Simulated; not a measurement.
# Ca: a listed cell, distorted in several ways, part 2 of 2

How do energy, forces, pressure and gap of Ca change under moves of single atoms, random distortions, further strains and shifts, swapped elements, distortions that keep the symmetry, other functionals? Each case is one self-consistent run.

DFT PBE, scalar-relativistic, plane waves, PAW. Earlier steps stand in the parts before.

### 7 A change within the space group

Against the listed cell: strain xx, yy, zz, yz, xz, xy = +1.6, +1.6, +10.6, +0.0, +0.0, +0.0 %.

Input file input.yaml:

```yaml
crystal:
  lattice:
    - [-2.2409953792, 2.2409953792, 2.4294080863]
    - [2.2409953792, -2.2409953792, 2.4294080863]
    - [2.2409953792, 2.2409953792, -2.4294080863]
  atoms:
    - { symbol: Ca, position: [0.5, 0.5, 0.0] }
basis:
  ecutwfc: 420
kpoints:
  mp_grid: { grid: [14, 14, 14] }
hamiltonian:
  xc: pbe
scf:
  occupations: { method: gaussian, width: 0.1 }
output:
  forces: true
  stress: true
  eigenvalues: true
  populations: true
```

What it wrote, cut to the lines that bear on the results:

```text
Warning: RAYON_NUM_THREADS=1 ignored (pool sized by the plan → 1); use --threads N
[...]
Pseudopotentials: kind: paw
Pseudopotential: Ca, paw, valence charge 10, recommended cutoff 420 eV (normal), Ca.paw
Functional definition: PBE
[...]
Crystal: 1 atoms, lattice volume = 48.803 Å³
Basis set: ecut = 420 eV, 961 PW (Γ), exchange–correlation on 54×54×54 points (8 copies of the dense FFT grid, shifted against one another)
Bands: 9, of which v1, the nominal top of the filled ones, is band 5 counted from 1 (4 counted from 0)
Symmetry: 16 space group operations
Space group: I4/mmm (ITA 139), of the structure as read, at distance tolerance 3.7e-5 Å
k-points: 244 of 2744
[...]
SCF iter   1: F=—  HF=-1816.804091 eV  |F-HF|=—  |Δ(HF+E_count)|=         —  Δρ=9.60e-4  dr2=8.00e-4  ethr=1.77e-3  ⟨swp⟩=5.7  Hψ=17731  notcnv=0
[...]
SCF iter   6: F=-1816.804107 eV  HF=-1816.804107 eV  |F-HF|=1.94e-10  |Δ(HF+E_count)|=   7.28e-9  Δρ=1.25e-6  dr2=8.67e-10  ethr=3.77e-10  ⟨swp⟩=2.0  Hψ=7317  notcnv=0
[...]
SCF converged after 6 iterations
Free energy (F): -1816.804107 eV
[...]
E sigma→0 (E₀):  -1816.800408 eV
Entropy (-TS):   -0.007397 eV (-7.397 meV/atom)
Fermi energy:    4.038129 eV
[...]
--- Forces (eV/Å), atoms counted from 1 ---
  atom   1  Ca     0.00000000    -0.00000000     0.00000000
[...]
--- Stress (GPa, compression-positive) ---
       -2.025885       0.000000       0.000000
        0.000000      -2.025885       0.000000
       -0.000000      -0.000000      -1.827823
  P = ⅓ Tr σ = -1.9599 GPa (-19.599 kbar)
--- Band table (eV; the first three rows and the last of 244) ---
  k-point 0: bands = ["-38.3865", "-19.3137", "-19.3137", "-19.3089", "0.2388", "6.0370", "6.0370", "6.3268", "6.8237"]
[...]
--- Löwdin populations: 1 site ---
  site symbol       q [e]
     0     Ca      9.4859
  spilling = 0.051407 (of n_electrons = 10.000000)
```

It took 6.6 s on 1 thread of an x86-64 CPU, shared host; peak memory 0.43 GiB.

Per atom:

```csv
atom,Löwdin electrons
Ca1,9.49
```

The Löwdin counts miss 0.51 of the 10 electrons, which the atomic orbitals do not span, so they are no charges.

### 8 Substitution of an element, cell strained: Ca → Ba, first probe

What differs from the listed cell: Ba takes all sites of Ca, and lengths are scaled by 1.133 as a first guess of the size; strain xx, yy, zz, yz, xz, xy = +5.0, +5.0, +5.0, +0.0, +0.0, +0.0 %.

Input file input.yaml:

```yaml
crystal:
  lattice:
    - [-2.6221425186, 2.6221425186, 2.611333763]
    - [2.6221425186, -2.6221425186, 2.611333763]
    - [2.6221425186, 2.6221425186, -2.611333763]
  atoms:
    - { symbol: Ba, position: [0.5, 0.5, 0.0] }
basis:
  ecutwfc: 420
kpoints:
  mp_grid: { grid: [6, 6, 6] }
hamiltonian:
  xc: pbe
scf:
  occupations: { method: gaussian, width: 0.1 }
output:
  forces: true
  stress: true
  eigenvalues: true
```

What it wrote, cut to the lines that bear on the results:

```text
Warning: RAYON_NUM_THREADS=1 ignored (pool sized by the plan → 1); use --threads N
[...]
Pseudopotentials: kind: paw
Pseudopotential: Ba, paw, valence charge 10, recommended cutoff 420 eV (normal), Ba.paw
Functional definition: PBE
[...]
Crystal: 1 atoms, lattice volume = 71.818 Å³
Basis set: ecut = 420 eV, 1433 PW (Γ), exchange–correlation on 64×64×64 points (8 copies of the dense FFT grid, shifted against one another)
Bands: 9, of which v1, the nominal top of the filled ones, is band 5 counted from 1 (4 counted from 0)
Symmetry: 16 space group operations
Space group: I4/mmm (ITA 139), of the structure as read, at distance tolerance 4.2e-5 Å
k-points: 30 of 216
[...]
SCF iter   1: F=—  HF=-5949.513579 eV  |F-HF|=—  |Δ(HF+E_count)|=         —  Δρ=8.08e-4  dr2=7.01e-4  ethr=1.77e-3  ⟨swp⟩=7.3  Hψ=2568  notcnv=0
[...]
SCF iter   6: F=-5949.513619 eV  HF=-5949.513619 eV  |F-HF|=2.12e-9  |Δ(HF+E_count)|=   2.70e-8  Δρ=1.41e-6  dr2=2.09e-9  ethr=2.98e-10  ⟨swp⟩=3.2  Hψ=1084  notcnv=0
[...]
SCF converged after 6 iterations
Free energy (F): -5949.513619 eV
[...]
E sigma→0 (E₀):  -5949.510703 eV
Entropy (-TS):   -0.005833 eV (-5.833 meV/atom)
Fermi energy:    4.924322 eV
[...]
--- Forces (eV/Å), atoms counted from 1 ---
  atom   1  Ba     0.00000000     0.00000000     0.00000000
[...]
--- Stress (GPa, compression-positive) ---
       -0.875917      -0.000000       0.000000
       -0.000000      -0.875917      -0.000000
       -0.000000      -0.000000      -0.857727
  P = ⅓ Tr σ = -0.8699 GPa (-8.699 kbar)
--- Band table (eV; the first three rows and the last of 30) ---
  k-point 0: bands = ["-24.2034", "-9.2112", "-9.2112", "-9.2107", "2.2483", "6.5804", "6.6021", "6.6021", "7.8119"]
[...]
```

Run time: 1.5 s. Hardware: 1 thread of an x86-64 CPU, shared host; peak memory 0.38 GiB.

### 9 One element swapped, cell strained: Ca → Ba

input.yaml: that of step 8 with these lines changed.

```diff
@@ -10,3 +10,3 @@
 kpoints:
-  mp_grid: { grid: [6, 6, 6] }
+  mp_grid: { grid: [12, 12, 12] }
 hamiltonian:
```

What it wrote, cut to the lines that bear on the results:

```text
Warning: RAYON_NUM_THREADS=1 ignored (pool sized by the plan → 1); use --threads N
[...]
Pseudopotentials: kind: paw
Pseudopotential: Ba, paw, valence charge 10, recommended cutoff 420 eV (normal), Ba.paw
Functional definition: PBE
[...]
Crystal: 1 atoms, lattice volume = 71.818 Å³
Basis set: ecut = 420 eV, 1433 PW (Γ), exchange–correlation on 64×64×64 points (8 copies of the dense FFT grid, shifted against one another)
Bands: 9, of which v1, the nominal top of the filled ones, is band 5 counted from 1 (4 counted from 0)
Symmetry: 16 space group operations
Space group: I4/mmm (ITA 139), of the structure as read, at distance tolerance 4.2e-5 Å
k-points: 163 of 1728
[...]
SCF iter   1: F=—  HF=-5949.516673 eV  |F-HF|=—  |Δ(HF+E_count)|=         —  Δρ=7.71e-4  dr2=5.73e-4  ethr=1.77e-3  ⟨swp⟩=7.6  Hψ=14333  notcnv=0
[...]
SCF iter   6: F=-5949.516849 eV  HF=-5949.516849 eV  |F-HF|=1.05e-9  |Δ(HF+E_count)|=   1.65e-8  Δρ=1.08e-6  dr2=1.28e-9  ethr=1.57e-10  ⟨swp⟩=2.4  Hψ=5459  notcnv=0
[...]
SCF converged after 6 iterations
Free energy (F): -5949.516849 eV
[...]
E sigma→0 (E₀):  -5949.513761 eV
Entropy (-TS):   -0.006175 eV (-6.175 meV/atom)
Fermi energy:    4.910795 eV
[...]
--- Forces (eV/Å), atoms counted from 1 ---
  atom   1  Ba     0.00000000     0.00000000    -0.00000000
[...]
--- Stress (GPa, compression-positive) ---
       -0.915379      -0.000000      -0.000000
       -0.000000      -0.915379       0.000000
       -0.000000       0.000000      -0.902049
  P = ⅓ Tr σ = -0.9109 GPa (-9.109 kbar)
--- Band table (eV; the first three rows and the last of 163) ---
  k-point 0: bands = ["-24.1980", "-9.2059", "-9.2059", "-9.2058", "2.2486", "6.5810", "6.6025", "6.6025", "7.8156"]
[...]
```

Run time: 6.3 s. Hardware: 1 thread of an x86-64 CPU, shared host; peak memory 0.47 GiB.

### 10 A distortion that keeps the symmetry

What differs from the listed cell: strain xx, yy, zz, yz, xz, xy = +1.9, +1.9, +10.9, +0.0, +0.0, +0.0 %.

Input file input.yaml:

```yaml
crystal:
  lattice:
    - [-2.2466186517, 2.2466186517, 2.435008179]
    - [2.2466186517, -2.2466186517, 2.435008179]
    - [2.2466186517, 2.2466186517, -2.435008179]
  atoms:
    - { symbol: Ca, position: [0.5, 0.5, 0.0] }
basis:
  ecutwfc: 420
kpoints:
  mp_grid: { grid: [14, 14, 14] }
hamiltonian:
  xc: pbe
scf:
  occupations: { method: gaussian, width: 0.1 }
output:
  forces: true
  stress: true
  eigenvalues: true
```

What it wrote, cut to the lines that bear on the results:

```text
Warning: RAYON_NUM_THREADS=1 ignored (pool sized by the plan → 1); use --threads N
[...]
Pseudopotentials: kind: paw
Pseudopotential: Ca, paw, valence charge 10, recommended cutoff 420 eV (normal), Ca.paw
Functional definition: PBE
[...]
Crystal: 1 atoms, lattice volume = 49.161 Å³
Basis set: ecut = 420 eV, 961 PW (Γ), exchange–correlation on 54×54×54 points (8 copies of the dense FFT grid, shifted against one another)
Bands: 9, of which v1, the nominal top of the filled ones, is band 5 counted from 1 (4 counted from 0)
Symmetry: 16 space group operations
Space group: I4/mmm (ITA 139), of the structure as read, at distance tolerance 3.7e-5 Å
k-points: 244 of 2744
[...]
SCF iter   1: F=—  HF=-1816.799606 eV  |F-HF|=—  |Δ(HF+E_count)|=         —  Δρ=9.51e-4  dr2=7.94e-4  ethr=1.77e-3  ⟨swp⟩=5.7  Hψ=17721  notcnv=0
[...]
SCF iter   6: F=-1816.799634 eV  HF=-1816.799634 eV  |F-HF|=1.09e-10  |Δ(HF+E_count)|=   7.35e-9  Δρ=1.22e-6  dr2=8.57e-10  ethr=3.86e-10  ⟨swp⟩=2.0  Hψ=7294  notcnv=0
[...]
SCF converged after 6 iterations
Free energy (F): -1816.799634 eV
[...]
E sigma→0 (E₀):  -1816.795941 eV
Entropy (-TS):   -0.007386 eV (-7.386 meV/atom)
Fermi energy:    3.993546 eV
[...]
--- Forces (eV/Å), atoms counted from 1 ---
  atom   1  Ca     0.00000000     0.00000000     0.00000000
[...]
--- Stress (GPa, compression-positive) ---
       -2.097285      -0.000000      -0.000000
       -0.000000      -2.097285       0.000000
        0.000000       0.000000      -1.902896
  P = ⅓ Tr σ = -2.0325 GPa (-20.325 kbar)
--- Band table (eV; the first three rows and the last of 244) ---
  k-point 0: bands = ["-38.4487", "-19.3761", "-19.3761", "-19.3716", "0.2075", "5.9824", "5.9824", "6.2692", "6.7637"]
[...]
```

Wall time 5.1 s (1 thread of an x86-64 CPU, shared host); peak memory 0.45 GiB.

### 11 Summary of results

What follows sums up all 2 parts.

```
step                                         case  energy (meV/atom)  pressure (GPa)  largest force (eV/Å)  gap on the mesh (eV)
   2          functional and cell changed: r2SCAN                n/a            -1.7                  0.00                  0.00
   3                   a change within a subgroup               +0.0            -1.4                  0.00                  0.00
   4           a random distortion, cell strained               -3.0             1.7                  0.00                  0.00
   5                      a single atom displaced              -21.1            -0.2                  0.00                  0.00
   6         a distortion that keeps the symmetry               -3.7            -1.3                  0.00                  0.00
   7              a change within the space group             +19.8*            -2.0                  0.00                  0.00
   9  one element swapped, cell strained: Ca → Ba                n/a            -0.9                  0.00                  0.00
  10         a distortion that keeps the symmetry             +24.3*            -2.0                  0.00                  0.00
```

Energies are counted from step 3, with the smearing taken to zero; a star marks another k mesh, which can shift energies by itself, so starred rows don't rank against the others. Other atoms or functionals have another zero of energy (n/a). A gap of 0.00 means none on the mesh at this level.

In words: With one atom in the cell, moving it shifts the whole crystal, so no force arises from that. The distorted cells of the listed formula and level show no gap on the mesh.
